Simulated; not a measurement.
# CH4BClO: a spread of methods and bases

Aim: run CH4BClO under a spread of inputs, and see what each costs and gives.

Method: the settings change from run to run; program: unnamed code, Gaussian basis.

## Step 1: The geometry

The structure was relaxed beforehand with PBE0-D4 in a triple-zeta def2 set.

SMILES `OCBCl`, 8 atoms, charge 0, spin multiplicity 1.

Atoms are counted from 1 here; the program's logs count them from 0.

Bond lengths: O1–C2 1.404 Å, O1–H5 0.962 Å, C2–B3 1.549 Å, C2–H6 1.104 Å, C2–H7 1.105 Å, B3–Cl4 1.749 Å, B3–H8 1.191 Å. Angles: C2–O1–H5 108.3°, O1–C2–B3 119.2°, O1–C2–H6 109.9°, O1–C2–H7 110.0°, B3–C2–H6 106.6°, B3–C2–H7 106.4°, H6–C2–H7 103.7°, C2–B3–Cl4 120.1°, C2–B3–H8 122.1°, Cl4–B3–H8 117.8°.

Coordinates:

```xyz
8

O    -0.1482    1.4704   -0.5465
C     0.4827    0.4423    0.1727
B    -0.1480   -0.9730    0.1771
Cl   -1.6222   -1.2781   -0.7140
H    -0.9327    1.1064   -0.9687
H     0.5984    0.7389    1.2299
H     1.5226    0.3185   -0.1787
H     0.3396   -1.8825    0.7724
```

## Step 2: wB97X/6-31G

This run has multiplicity 3, density fitting with cc-pVTZ-jkfit, a grid of angular degree 11, relativity set to none.

in.yaml

```yaml
crystal:
  periodic: [false, false, false]
  atoms:
    - {symbol: O, position_ang: [-0.148169, 1.470384, -0.546489]}
    - {symbol: C, position_ang: [0.482695, 0.442309, 0.172681]}
    - {symbol: B, position_ang: [-0.148033, -0.972955, 0.177082]}
    - {symbol: Cl, position_ang: [-1.622240, -1.278127, -0.713993]}
    - {symbol: H, position_ang: [-0.932684, 1.106443, -0.968729]}
    - {symbol: H, position_ang: [0.598350, 0.738912, 1.229911]}
    - {symbol: H, position_ang: [1.522607, 0.318457, -0.178692]}
    - {symbol: H, position_ang: [0.339572, -1.882522, 0.772431]}
basis:
  gaussian: {orbitals: 6-31G, fitting: {mean_field: cc-pVTZ-jkfit}, final_grid: {core_spheres: 5, valence_spheres: 4, degree: 11}}
magnetization: {spin_polarized: true, initial_magnetization: 2}
hamiltonian: {xc: {name: wB97X}, pseudopotentials: {relativity: none}}
output: {forces: true}
```

Run with:

```
$ dft run in.yaml --threads 2 --pin off --events-out ev --progress --plain --max-ram 4352MiB
```

Standard output, cut to the lines that bear on the results:

```text
Functional definition: wB97X
  name "wB97X"
  cite "Chai & Head-Gordon, J. Chem. Phys. 128, 084106 (2008) doi:10.1063/1.2834918"
  cite "Becke, J. Chem. Phys. 107, 8554 (1997) doi:10.1063/1.475007"
[...]
  # The coefficients of nought are those of the uniform gas.
[...]
      + exact_x_lr(omega)
[...]
      + integral(e_c_pw_opposite_spin*poly(b97_u_opposite, 1, cos1, cos2, cos3, cos4))
478 factors; integrals over basis functions are off by at most 3.5e-3 eV
478 factors; integrals over basis functions are off by at most 3.8e-7 eV
[...]
mean field -16339.72610949 eV, -600.4738590594 hartree, gradient 9.2e-6 eV, S^2 2.004994; 6 other end points of the search recorded, 0 dependent functions left out
[...]
reference -16339.72607358 eV, -600.4738577399 hartree; 21, 19 occupied and 27, 29 virtual orbitals, 478 factors
Total energy: -16339.72607358 eV, -600.4738577399 hartree
Atom 0 at    -0.148169     1.470384    -0.546489 Å, force    -0.426236    -0.705887     0.105877 eV/Å
Atom 1 at     0.482695     0.442309     0.172681 Å, force     3.658479     3.189632     1.518382 eV/Å
Atom 2 at    -0.148033    -0.972955     0.177082 Å, force    -1.496242    -2.572329    -0.262513 eV/Å
Atom 3 at    -1.622240    -1.278127    -0.713993 Å, force    -1.396213    -0.559514    -0.775829 eV/Å
Atom 4 at    -0.932684     1.106443    -0.968729 Å, force    -0.513012     0.657704    -0.648134 eV/Å
Atom 5 at     0.598350     0.738912     1.229911 Å, force    -0.320099     0.074584    -0.028449 eV/Å
Atom 6 at     1.522607     0.318457    -0.178692 Å, force    -0.147626    -0.136321    -0.347902 eV/Å
Atom 7 at     0.339572    -1.882522     0.772431 Å, force     0.640949     0.052130     0.438567 eV/Å
Dipole moment:     0.111100     0.021952     0.052087 e Å
```

Wall time 2.7 s (2 threads of Arm Neoverse V1, shared host).

Largest force 5.086 eV/Å, dipole 0.60 D, ⟨S²⟩ 2.005.

## Step 3: PBE/def2-SVPD

Options: unrestricted orbitals, D3(BJ) dispersion, high accuracy, the search for lower states set to off.

in.yaml, as its differences from that of step 2:

```diff
@@ -12,5 +12,7 @@
 basis:
-  gaussian: {orbitals: 6-31G, fitting: {mean_field: cc-pVTZ-jkfit}, final_grid: {core_spheres: 5, valence_spheres: 4, degree: 11}}
-magnetization: {spin_polarized: true, initial_magnetization: 2}
-hamiltonian: {xc: {name: wB97X}, pseudopotentials: {relativity: none}}
+  gaussian: {orbitals: def2-SVPD}
+magnetization: {spin_polarized: true, initial_magnetization: 0}
+hamiltonian: {xc: {name: PBE}, dispersion: d3bj}
+accuracy: high
+scf: {lower_state_search: off}
 output: {forces: true}
```

The command is unchanged.

Standard output, cut to the lines that bear on the results:

```text
Functional definition: PBE
  name "PBE"
  cite "Perdew, Burke & Ernzerhof, Phys. Rev. Lett. 77, 3865 (1996) doi:10.1103/PhysRevLett.77.3865"
  parent pbe
[...]
2445 factors; integrals over basis functions are off by at most 3.7e-9 eV
[...]
mean field -16332.56828898 eV, -600.2108140077 hartree, gradient 6.4e-8 eV, S^2 0.000000; 0 other end points of the search recorded, 0 dependent functions left out
[...]
reference -16332.56829337 eV, -600.2108141689 hartree; 20, 20 occupied and 102, 102 virtual orbitals, 2445 factors
Total energy: -16332.71214115 eV, -600.2161004775 hartree
Atom 0 at    -0.148169     1.470384    -0.546489 Å, force     0.307521     0.533901     0.048985 eV/Å
Atom 1 at     0.482695     0.442309     0.172681 Å, force    -0.303459    -0.132557    -0.159089 eV/Å
Atom 2 at    -0.148033    -0.972955     0.177082 Å, force     0.156111     0.137206     0.061659 eV/Å
Atom 3 at    -1.622240    -1.278127    -0.713993 Å, force    -0.359219    -0.054393    -0.222060 eV/Å
Atom 4 at    -0.932684     1.106443    -0.968729 Å, force    -0.531928    -0.191799    -0.299621 eV/Å
Atom 5 at     0.598350     0.738912     1.229911 Å, force     0.087794     0.110266     0.481854 eV/Å
Atom 6 at     1.522607     0.318457    -0.178692 Å, force     0.481683    -0.069391    -0.117656 eV/Å
Atom 7 at     0.339572    -1.882522     0.772431 Å, force     0.161496    -0.333233     0.205928 eV/Å
Dipole moment:     0.065931    -0.216083     0.104453 e Å
Checks for a lower state left out: stability, starts, cluster_reference, orbital_swaps, neighbouring_geometries, increment
```

Wall time 7 s (2 threads of Arm Neoverse V1, shared host).

Largest force 0.640 eV/Å, dipole 1.20 D, ⟨S²⟩ 0.000.

## Step 4: wPBEh/aug-cc-pVTZ

in.yaml, as its differences from that of step 3:

```diff
@@ -12,7 +12,4 @@
 basis:
-  gaussian: {orbitals: def2-SVPD}
-magnetization: {spin_polarized: true, initial_magnetization: 0}
-hamiltonian: {xc: {name: PBE}, dispersion: d3bj}
-accuracy: high
-scf: {lower_state_search: off}
+  gaussian: {orbitals: aug-cc-pVTZ}
+hamiltonian: {xc: {name: wPBEh}}
 output: {forces: true}
```

Same command.

Standard output, cut to the lines that bear on the results:

```text
Functional definition: wPBEh
  name "wPBEh"
  cite "Heyd, Scuseria & Ernzerhof, J. Chem. Phys. 118, 8207 (2003) doi:10.1063/1.1564060"
  cite "Krukau, Vydrov, Izmaylov & Scuseria, J. Chem. Phys. 125, 224106 (2006) doi:10.1063/1.2404663"
  cite "Heyd & Scuseria, J. Chem. Phys. 120, 7274 (2004) doi:10.1063/1.1668634"
  cite "Ernzerhof & Perdew, J. Chem. Phys. 109, 3313 (1998) doi:10.1063/1.476928"
  cite "Perdew, Burke & Ernzerhof, Phys. Rev. Lett. 77, 3865 (1996) doi:10.1103/PhysRevLett.77.3865"
  parent pbe
[...]
1283 factors; their error is unknown
119 factors; integrals over basis functions are off by at most 1.5e-6 eV
[...]
mean field -16343.14529054 eV, -600.5995116456 hartree, gradient 1.8e-5 eV, S^2 0.000000; 0 other end points of the search recorded, 0 dependent functions left out
[...]
reference -16343.14534690 eV, -600.5995137167 hartree; 20, 20 occupied and 260, 260 virtual orbitals, 1283 factors
Total energy: -16343.14534690 eV, -600.5995137167 hartree
Atom 0 at    -0.148169     1.470384    -0.546489 Å, force    -0.084962     0.005877    -0.060714 eV/Å
Atom 1 at     0.482695     0.442309     0.172681 Å, force     0.092102    -0.063378     0.077967 eV/Å
Atom 2 at    -0.148033    -0.972955     0.177082 Å, force     0.077589    -0.019148     0.056762 eV/Å
Atom 3 at    -1.622240    -1.278127    -0.713993 Å, force    -0.078782    -0.017083    -0.046568 eV/Å
Atom 4 at    -0.932684     1.106443    -0.968729 Å, force     0.038950     0.042950     0.015430 eV/Å
Atom 5 at     0.598350     0.738912     1.229911 Å, force     0.000204     0.002775    -0.038176 eV/Å
Atom 6 at     1.522607     0.318457    -0.178692 Å, force    -0.032218     0.017974     0.013277 eV/Å
Atom 7 at     0.339572    -1.882522     0.772431 Å, force    -0.012883     0.030033    -0.017979 eV/Å
Dipole moment:     0.075355    -0.229220     0.114718 e Å
```

It took 10 s on 2 threads of Arm Neoverse V1, shared host; peak memory 0.89 GiB.

Largest force 0.136 eV/Å, dipole 1.28 D.

## Step 5: PBE0/def2-mTZVP

Options: D3(BJ) dispersion.

in.yaml, as its differences from that of step 4:

```diff
@@ -12,4 +12,4 @@
 basis:
-  gaussian: {orbitals: aug-cc-pVTZ}
-hamiltonian: {xc: {name: wPBEh}}
+  gaussian: {orbitals: def2-mTZVP}
+hamiltonian: {xc: {name: PBE0}, dispersion: d3bj}
 output: {forces: true}
```

The command is unchanged.

Standard output, cut to the lines that bear on the results:

```text
Functional definition: PBE0
  name "PBE0"
  cite "Adamo & Barone, J. Chem. Phys. 110, 6158 (1999) doi:10.1063/1.478522"
  cite "Perdew, Burke & Ernzerhof, Phys. Rev. Lett. 77, 3865 (1996) doi:10.1103/PhysRevLett.77.3865"
  parent pbe
[...]
895 factors; integrals over basis functions are off by at most 1.0e-3 eV
[...]
mean field -16341.61881575 eV, -600.5434147317 hartree, gradient 1.8e-5 eV, S^2 0.000000; 0 other end points of the search recorded, 0 dependent functions left out
[...]
reference -16341.61884382 eV, -600.5434157634 hartree; 20, 20 occupied and 76, 76 virtual orbitals, 895 factors
Total energy: -16341.74197188 eV, -600.5479406359 hartree
Atom 0 at    -0.148169     1.470384    -0.546489 Å, force     0.050742     0.139660    -0.006238 eV/Å
Atom 1 at     0.482695     0.442309     0.172681 Å, force     0.055932    -0.094585     0.061549 eV/Å
Atom 2 at    -0.148033    -0.972955     0.177082 Å, force     0.152864    -0.041325     0.114915 eV/Å
Atom 3 at    -1.622240    -1.278127    -0.713993 Å, force    -0.150553    -0.052009    -0.084179 eV/Å
Atom 4 at    -0.932684     1.106443    -0.968729 Å, force    -0.113434    -0.015817    -0.071136 eV/Å
Atom 5 at     0.598350     0.738912     1.229911 Å, force     0.014708     0.011433     0.004735 eV/Å
Atom 6 at     1.522607     0.318457    -0.178692 Å, force     0.013941     0.012506     0.008953 eV/Å
Atom 7 at     0.339572    -1.882522     0.772431 Å, force    -0.024200     0.040136    -0.028598 eV/Å
Dipole moment:     0.081978    -0.229933     0.119277 e Å
```

Run time: 1.9 s. Hardware: 2 threads of Arm Neoverse V1, shared host.

Largest force 0.196 eV/Å, dipole 1.30 D.

## Step 6: r2SCAN50/def2-mTZVP

This run has charge +1, multiplicity 2.

in.yaml, as its differences from that of step 5:

```diff
@@ -13,3 +13,5 @@
   gaussian: {orbitals: def2-mTZVP}
-hamiltonian: {xc: {name: PBE0}, dispersion: d3bj}
+total_charge: 1
+magnetization: {spin_polarized: true, initial_magnetization: 1}
+hamiltonian: {xc: {name: r2SCAN50}}
 output: {forces: true}
```

Launched as before.

Standard output, cut to the lines that bear on the results:

```text
Functional definition: r2SCAN50
  name "r2SCAN50"
  cite "Bursch, Neugebauer, Ehlert & Grimme, J. Chem. Phys. 156, 134105 (2022) doi:10.1063/5.0086040"
  cite "Furness, Kaplan, Ning, Perdew & Sun, J. Phys. Chem. Lett. 11, 8208 (2020) doi:10.1021/acs.jpclett.0c02405"
  cite "Furness, Kaplan, Ning, Perdew & Sun, J. Phys. Chem. Lett. 11, 9248 (2020) doi:10.1021/acs.jpclett.0c03077"
  parent r2scan
[...]
895 factors; integrals over basis functions are off by at most 1.0e-3 eV
[...]
mean field -16335.54721960 eV, -600.3202876886 hartree, gradient 2.5e-5 eV, S^2 0.758723; 2 other end points of the search recorded, 0 dependent functions left out
[...]
reference -16335.54722638 eV, -600.3202879379 hartree; 20, 19 occupied and 76, 77 virtual orbitals, 895 factors
Total energy: -16335.54722638 eV, -600.3202879379 hartree
Atom 0 at    -0.148169     1.470384    -0.546489 Å, force     1.362133    -0.147725     0.965446 eV/Å
Atom 1 at     0.482695     0.442309     0.172681 Å, force     0.199218    -0.660479     0.374330 eV/Å
Atom 2 at    -0.148033    -0.972955     0.177082 Å, force    -1.194004    -1.417571    -0.384063 eV/Å
Atom 3 at    -1.622240    -1.278127    -0.713993 Å, force     0.601173     0.497276     0.252635 eV/Å
Atom 4 at    -0.932684     1.106443    -0.968729 Å, force    -1.142617    -0.376390    -0.673848 eV/Å
Atom 5 at     0.598350     0.738912     1.229911 Å, force     0.198294     0.714943    -0.367831 eV/Å
Atom 6 at     1.522607     0.318457    -0.178692 Å, force    -0.043879     0.810216    -0.011246 eV/Å
Atom 7 at     0.339572    -1.882522     0.772431 Å, force     0.019683     0.579728    -0.155423 eV/Å
Dipole moment:     0.645519     0.746461     0.201201 e Å
```

It took 8 s on 2 threads of Arm Neoverse V1, shared host.

Largest force 1.893 eV/Å, ⟨S²⟩ 0.759.

(Part 1 of 2 ends here.)
